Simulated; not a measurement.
**CH5NSn: single points with varied inputs**

Aim: run CH5NSn under a spread of inputs, and see what each costs and gives.

Method: the settings change from run to run; program: unnamed code, Gaussian basis.

### Step 1. The relaxed structure

The structure was relaxed beforehand with PBE0-D4 in a triple-zeta def2 set. Sn takes a core potential in def2 sets; no spin-orbit term is included.

SMILES `C=[N][SnH3]`, 8 atoms, charge 0, spin multiplicity 1.

Atoms are counted from 1 here; the program's logs count them from 0.

Bond lengths: C1–N2 1.258 Å, C1–H4 1.099 Å, C1–H5 1.104 Å, N2–Sn3 2.056 Å, Sn3–H6 1.703 Å, Sn3–H7 1.716 Å, Sn3–H8 1.703 Å. Angles: N2–C1–H4 119.5°, N2–C1–H5 125.8°, H4–C1–H5 114.7°, C1–N2–Sn3 119.1°, N2–Sn3–H6 107.1°, N2–Sn3–H7 108.3°, N2–Sn3–H8 107.1°, H6–Sn3–H7 111.6°, H6–Sn3–H8 111.0°, H7–Sn3–H8 111.6°.

### Step 2. wB97/STO-3G

Options: multiplicity 3, finite nuclei.

Contents of in.yaml:

```yaml
crystal:
  periodic: [false, false, false]
  atoms:
    - {symbol: C, position_ang: [-0.954916, 0.469524, -1.222867]}
    - {symbol: N, position_ang: [-1.044035, -0.016316, -0.066258]}
    - {symbol: Sn, position_ang: [0.675786, -0.402953, 0.992037]}
    - {symbol: H, position_ang: [-1.870310, 0.678675, -1.794087]}
    - {symbol: H, position_ang: [-0.016781, 0.718967, -1.748094]}
    - {symbol: H, position_ang: [0.601244, 0.520201, 2.421235]}
    - {symbol: H, position_ang: [2.017449, 0.044584, 0.021043]}
    - {symbol: H, position_ang: [0.683563, -2.069782, 1.341289]}
basis:
  gaussian: {orbitals: STO-3G, nuclear_model: gaussian}
magnetization: {spin_polarized: true, initial_magnetization: 2}
hamiltonian: {xc: {name: wB97}}
output: {forces: true}
```

Launch:

```
$ dft run in.yaml --threads 2 --pin off --events-out ev --progress --plain --max-ram 4352MiB
```

Standard output:

```text
Functional definition: wB97
  name "wB97"
  cite "Chai & Head-Gordon, J. Chem. Phys. 128, 084106 (2008) doi:10.1063/1.2834918"
  cite "Becke, J. Chem. Phys. 107, 8554 (1997) doi:10.1063/1.475007"
  parameter omega = 0.4/bohr
  parameter cx1 = 1.13116
  parameter cx2 = -2.74915
  parameter cx3 = 12.0900
  parameter cx4 = -5.71642
  parameter css1 = -2.55352
  parameter css2 = 11.8926
  parameter css3 = -26.9452
  parameter css4 = 17.0927
  parameter cos1 = 3.99051
  parameter cos2 = -17.0066
  parameter cos3 = 1.07292
  parameter cos4 = 8.88211
  # The coefficients of nought are those of the uniform gas.
  exchange = spin_sum(e_x_unif_sr(omega)*poly(b97_u_x, 1, cx1, cx2, cx3, cx4)) + exact_x_lr(omega)
  correlation = spin_sum(e_c_pw_same_spin*poly(b97_u_same, 1, css1, css2, css3, css4))
      + integral(e_c_pw_opposite_spin*poly(b97_u_opposite, 1, cos1, cos2, cos3, cos4))
570 factors; integrals over basis functions are off by at most 3.4e-5 eV
159 factors; integrals over basis functions are off by at most 8.2e-6 eV
mean field evaluation 1: about -164903.5797 eV, gradient 9.2e0 eV
mean field evaluation 2: about -164904.4178 eV, gradient 5.0e0 eV
mean field evaluation 4: about -164904.6286 eV, gradient 6.3e-1 eV
mean field evaluation 8: about -164904.5384 eV, gradient 2.0e-2 eV
mean field evaluation 16: about -164904.5384 eV, gradient 2.5e-5 eV
mean field -164904.53838549 eV, -6060.1300093561 hartree, gradient 2.5e-5 eV, S^2 2.002428; 0 other end points of the search recorded, 0 dependent functions left out
the calculation of the forces begins
reference -164904.53837950 eV, -6060.1300091360 hartree; 35, 33 occupied and 7, 9 virtual orbitals, 570 factors
Total energy: -164904.53837950 eV, -6060.1300091360 hartree
Atom 0 at    -0.954916     0.469524    -1.222867 Å, force    -0.930189     4.399452   -10.606843 eV/Å
Atom 1 at    -1.044035    -0.016316    -0.066258 Å, force     2.537850    -4.011453     9.801074 eV/Å
Atom 2 at     0.675786    -0.402953     0.992037 Å, force    -0.560508    -0.254915     0.567484 eV/Å
Atom 3 at    -1.870310     0.678675    -1.794087 Å, force     0.302276    -0.033413     0.103276 eV/Å
Atom 4 at    -0.016781     0.718967    -1.748094 Å, force    -0.307746    -0.258942     0.596344 eV/Å
Atom 5 at     0.601244     0.520201     2.421235 Å, force     0.114758    -0.642934    -0.936828 eV/Å
Atom 6 at     2.017449     0.044584     0.021043 Å, force    -1.215054    -0.320528     0.676065 eV/Å
Atom 7 at     0.683563    -2.069782     1.341289 Å, force     0.058612     1.122733    -0.200572 eV/Å
Dipole moment:     0.371541    -0.105194     0.280446 e Å
```

Run time: 4.5 s. Hardware: 2 threads of Arm Neoverse V1, shared host.

Largest force 11.521 eV/Å, dipole 2.29 D, ⟨S²⟩ 2.002.

### Step 3. wB97/def2-SVPD

Options: finite nuclei, a point charge of 2.00 e beside it.

Edit in.yaml of step 2 so:

```diff
@@ -12,4 +12,3 @@
 basis:
-  gaussian: {orbitals: STO-3G, nuclear_model: gaussian}
-magnetization: {spin_polarized: true, initial_magnetization: 2}
+  gaussian: {orbitals: def2-SVPD, nuclear_model: gaussian, point_charges: [{charge: 2.00, position_ang: [6.884, 0.608, 0.530]}]}
 hamiltonian: {xc: {name: wB97}}
```

The command is unchanged.

Standard output:

```text
Functional definition: wB97
  name "wB97"
  cite "Chai & Head-Gordon, J. Chem. Phys. 128, 084106 (2008) doi:10.1063/1.2834918"
  cite "Becke, J. Chem. Phys. 107, 8554 (1997) doi:10.1063/1.475007"
  parameter omega = 0.4/bohr
  parameter cx1 = 1.13116
  parameter cx2 = -2.74915
  parameter cx3 = 12.0900
  parameter cx4 = -5.71642
  parameter css1 = -2.55352
  parameter css2 = 11.8926
  parameter css3 = -26.9452
  parameter css4 = 17.0927
  parameter cos1 = 3.99051
  parameter cos2 = -17.0066
  parameter cos3 = 1.07292
  parameter cos4 = 8.88211
  # The coefficients of nought are those of the uniform gas.
  exchange = spin_sum(e_x_unif_sr(omega)*poly(b97_u_x, 1, cx1, cx2, cx3, cx4)) + exact_x_lr(omega)
  correlation = spin_sum(e_c_pw_same_spin*poly(b97_u_same, 1, css1, css2, css3, css4))
      + integral(e_c_pw_opposite_spin*poly(b97_u_opposite, 1, cos1, cos2, cos3, cos4))
1017 factors; their error is unknown
502 factors; integrals over basis functions are off by at most 1.2e-5 eV
mean field evaluation 1: about -8434.4249 eV, gradient 3.3e1 eV
mean field evaluation 2: about -8433.9327 eV, gradient 3.8e1 eV
mean field evaluation 4: about -8436.9723 eV, gradient 1.6e0 eV
mean field evaluation 8: about -8436.9721 eV, gradient 5.1e-2 eV
mean field evaluation 16: about -8436.9360 eV, gradient 4.2e-5 eV
mean field -8436.93597437 eV, -310.0516782975 hartree, gradient 4.2e-5 eV, S^2 0.000000; 0 other end points of the search recorded, 0 dependent functions left out
the calculation of the forces begins
reference -8436.93596089 eV, -310.0516778020 hartree; 20, 20 occupied and 92, 92 virtual orbitals, 1017 factors
Total energy: -8436.93596089 eV, -310.0516778020 hartree
Atom 0 at    -0.954916     0.469524    -1.222867 Å, force    -0.282454     0.196860    -0.489146 eV/Å
Atom 1 at    -1.044035    -0.016316    -0.066258 Å, force     0.358137    -0.198015     0.550330 eV/Å
Atom 2 at     0.675786    -0.402953     0.992037 Å, force    -0.849621    -0.267885     0.390306 eV/Å
Atom 3 at    -1.870310     0.678675    -1.794087 Å, force    -0.180444     0.034758    -0.108636 eV/Å
Atom 4 at    -0.016781     0.718967    -1.748094 Å, force     0.269462     0.057108    -0.120483 eV/Å
Atom 5 at     0.601244     0.520201     2.421235 Å, force     0.187332     0.023944    -0.055372 eV/Å
Atom 6 at     2.017449     0.044584     0.021043 Å, force     0.417310     0.091514    -0.108067 eV/Å
Atom 7 at     0.683563    -2.069782     1.341289 Å, force     0.181699     0.071309    -0.045049 eV/Å
Dipole moment:    -0.164144     0.031230    -0.169539 e Å
```

Run time: 6 s. Hardware: 2 threads of Arm Neoverse V1, shared host.

Largest force 0.973 eV/Å, dipole 1.14 D.

### Step 4. wB97X-V/STO-3G

This run has charge +1, multiplicity 2, restricted open-shell orbitals, atoms shaken by 0.03 Å, the search for lower states set to light.

Contents of in.yaml:

```yaml
crystal:
  periodic: [false, false, false]
  atoms:
    - {symbol: C, position_ang: [-0.954805, 0.500889, -1.174045]}
    - {symbol: N, position_ang: [-0.968751, -0.022468, -0.085615]}
    - {symbol: Sn, position_ang: [0.646141, -0.386762, 0.997405]}
    - {symbol: H, position_ang: [-1.840082, 0.667639, -1.804191]}
    - {symbol: H, position_ang: [-0.026397, 0.693838, -1.800049]}
    - {symbol: H, position_ang: [0.599356, 0.515527, 2.470621]}
    - {symbol: H, position_ang: [2.053004, 0.058231, -0.012668]}
    - {symbol: H, position_ang: [0.717743, -2.090967, 1.347371]}
basis:
  gaussian: {orbitals: STO-3G}
total_charge: 1
magnetization: {spin_polarized: false, initial_magnetization: 1}
hamiltonian: {xc: {name: wB97X-V}}
scf: {lower_state_search: light}
output: {forces: true}
```

Same command.

Standard output:

```text
Functional definition: wB97X-V
  name "wB97X-V"
  cite "Mardirossian & Head-Gordon, Phys. Chem. Chem. Phys. 16, 9904 (2014) doi:10.1039/C3CP54374A"
  cite "Becke, J. Chem. Phys. 107, 8554 (1997) doi:10.1063/1.475007"
  cite "Vydrov & Van Voorhis, J. Chem. Phys. 133, 244103 (2010) doi:10.1063/1.3521275"
  parameter omega = 0.3/bohr
  parameter cx = 0.167
  parameter cx1 = 0.603
  parameter cx2 = 1.194
  parameter css0 = 0.556
  parameter css1 = -0.257
  parameter cos0 = 1.219
  parameter cos1 = -1.850
  parameter b = 6.0
  parameter c = 0.01
  exchange = spin_sum(e_x_unif_sr(omega)*poly(b97_u_x, 1 - cx, cx1, cx2)) + cx*exact_x_sr(omega) + exact_x_lr(omega)
  correlation = spin_sum(e_c_pw_same_spin*poly(b97_u_same, css0, css1))
      + integral(e_c_pw_opposite_spin*poly(b97_u_opposite, cos0, cos1)) + vv10(b, c)
568 factors; integrals over basis functions are off by at most 3.4e-5 eV
144 factors; integrals over basis functions are off by at most 1.5e-6 eV
mean field evaluation 1: about -164880.2129 eV, gradient 2.8e1 eV
mean field evaluation 2: about -164880.1208 eV, gradient 2.8e1 eV
mean field evaluation 4: about -164884.2265 eV, gradient 6.7e0 eV
mean field evaluation 8: about -164884.5418 eV, gradient 1.2e-1 eV
mean field evaluation 16: about -164884.5420 eV, gradient 2.8e-5 eV
mean field -164884.54197838 eV, -6059.3951549488 hartree, gradient 2.8e-5 eV, S^2 0.750000; 0 other end points of the search recorded, 0 dependent functions left out
the calculation of the forces begins
reference -164884.54197728 eV, -6059.3951549082 hartree; 34, 33 occupied and 8, 9 virtual orbitals, 568 factors
Total energy: -164884.54197728 eV, -6059.3951549082 hartree
Atom 0 at    -0.954805     0.500889    -1.174045 Å, force    -0.210932     2.611687    -8.023844 eV/Å
Atom 1 at    -0.968751    -0.022468    -0.085615 Å, force     0.414472    -2.265226     5.562756 eV/Å
Atom 2 at     0.646141    -0.386762     0.997405 Å, force     3.630466    -1.499399     3.042010 eV/Å
Atom 3 at    -1.840082     0.667639    -1.804191 Å, force    -1.062252     0.366244    -0.120830 eV/Å
Atom 4 at    -0.026397     0.693838    -1.800049 Å, force    -0.123304     0.117062     0.651902 eV/Å
Atom 5 at     0.599356     0.515527     2.470621 Å, force    -0.253921    -0.552152    -1.398116 eV/Å
Atom 6 at     2.053004     0.058231    -0.012668 Å, force    -2.031605    -0.303415     0.801866 eV/Å
Atom 7 at     0.717743    -2.090967     1.347371 Å, force    -0.362923     1.525200    -0.515744 eV/Å
Dipole moment:    -0.519305     0.372016    -0.909523 e Å
```

Run time: 7 s. Hardware: 2 threads of Arm Neoverse V1, shared host.

Largest force 8.441 eV/Å.

(Continued in part 2 of 2.)
